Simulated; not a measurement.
Geometry optimisation, DFT PBEsol, scalar-relativistic, plane waves, PAW.

Input file:

```yaml
crystal:
  lattice:
    - [-4.152, -4.152, 0.0]
    - [4.152, -4.152, 0.0]
    - [0.0, 0.0, 5.318]
  atoms:
    - { symbol: Si, position: [0.5, 0.5, 0.0] }
    - { symbol: Si, position: [0.0, 0.5, 0.25] }
    - { symbol: O, position: [0.1937, 0.5, 0.0] }
    - { symbol: O, position: [0.0, 0.1937, 0.25] }
    - { symbol: O, position: [0.8063, 0.5, 0.0] }
    - { symbol: O, position: [0.0, 0.8063, 0.25] }
    - { symbol: Si, position: [0.5, 0.5, 0.5] }
    - { symbol: Si, position: [0.0, 0.5, 0.75] }
    - { symbol: O, position: [0.1937, 0.5, 0.5] }
    - { symbol: O, position: [0.0, 0.1937, 0.75] }
    - { symbol: O, position: [0.8063, 0.5, 0.5] }
    - { symbol: O, position: [0.0, 0.8063, 0.75] }
    - { symbol: Si, position: [0.0, 0.0, 0.0] }
    - { symbol: Si, position: [0.5, 0.0, 0.25] }
    - { symbol: O, position: [0.6937, 0.0, 0.0] }
    - { symbol: O, position: [0.5, 0.6937, 0.25] }
    - { symbol: O, position: [0.3063, 0.0, 0.0] }
    - { symbol: O, position: [0.5, 0.3063, 0.25] }
    - { symbol: Si, position: [0.0, 0.0, 0.5] }
    - { symbol: Si, position: [0.5, 0.0, 0.75] }
    - { symbol: O, position: [0.6937, 0.0, 0.5] }
    - { symbol: O, position: [0.5, 0.6937, 0.75] }
    - { symbol: O, position: [0.3063, 0.0, 0.5] }
    - { symbol: O, position: [0.5, 0.3063, 0.75] }
    - { symbol: Ti, position: [0.271302, 0.1692912, 0.264343] }
basis:
  ecutwfc: 420.0
kpoints:
  mp_grid: { grid: [2, 2, 2] }
hamiltonian:
  xc: pbesol
  pseudopotentials: { kind: paw, paw: { folder: soft_1 } }
scf:
  occupations: { method: fermi_dirac, width: 0.02 }
  lower_state_search: "off"
relax:
  f_tol: 0.03
  max_steps: 60
  adjacent_minimum: "off"
```

Launched with:

```bash
$ dft run input.yaml --threads 1 --pin off --max-ram 3072MiB --backend cpu --events-out ev --progress --plain --runs-dir out
```

**Question.** Where does it end, and by what steps?

**Answer.** The forces met the threshold. Limits of this set-up: coarse k mesh, PAW files made for another functional. After 16 steps the energy has fallen by 15.046 eV; O4 moved furthest, 0.56 Å. The start is strongly strained (largest force component 25 eV/Å).

| step | energy less start (eV) | largest force component (eV/Å) | accepted |
| --- | --- | --- | --- |
| 0 | 0.0000 | 25.169 | yes |
| 1 | -9.4576 | 12.367 | yes |
| 2 | -14.2157 | 2.779 | yes |
| 3 | -14.3281 | 2.019 | yes |
| 4 | -14.8382 | 0.356 | yes |
| 5 | -14.6894 | 1.366 | no |
| 6 | -14.9360 | 0.327 | yes |
| 7 | -14.9592 | 0.411 | yes |
| 8 | -14.9158 | 0.921 | no |
| 9 | -15.0043 | 0.371 | yes |
| 10 | -15.0244 | 0.482 | yes |
| 11 | -14.9008 | 0.982 | no |
| 12 | -15.0400 | 0.261 | yes |
| 13 | -15.0387 | 0.190 | no |
| 14 | -15.0455 | 0.055 | yes |
| 15 | -15.0443 | 0.143 | no |
| 16 | -15.0459 | 0.028 | yes |

```xyz
25
Lattice="-4.1520 -4.1520 0.0000 4.1520 -4.1520 0.0000 0.0000 0.0000 5.3180" Properties=species:S:1:pos:R:3
Si -0.038 -4.222 0.008
Si 2.212 -2.033 1.288
O 1.188 -2.856 0.050
O 1.206 -0.575 1.013
O -1.127 -5.558 -0.077
O 3.355 -3.356 1.310
Si -0.028 -4.241 2.717
Si 2.042 -2.089 3.983
O 1.187 -2.858 2.634
O 0.912 -0.762 4.007
O -1.233 -5.511 2.692
O 3.294 -3.318 3.972
Si 0.049 0.071 -0.072
Si -2.392 -2.164 1.393
O -2.991 -2.747 -0.072
O 0.817 -4.965 1.348
O -1.164 -1.137 -0.151
O -0.894 -3.684 1.390
Si -0.035 -0.023 2.735
Si -2.070 -2.032 4.042
O -2.982 -2.892 2.757
O 0.811 -4.902 4.023
O -1.444 -1.164 2.830
O -0.867 -3.371 4.021
Ti -0.234 -1.871 1.427
```

Whether the end is a true minimum wasn't checked by a vibrational analysis.

The run took 110 s on 1 thread of Arm Neoverse V2, on a shared host, peak memory 0.47 GiB.
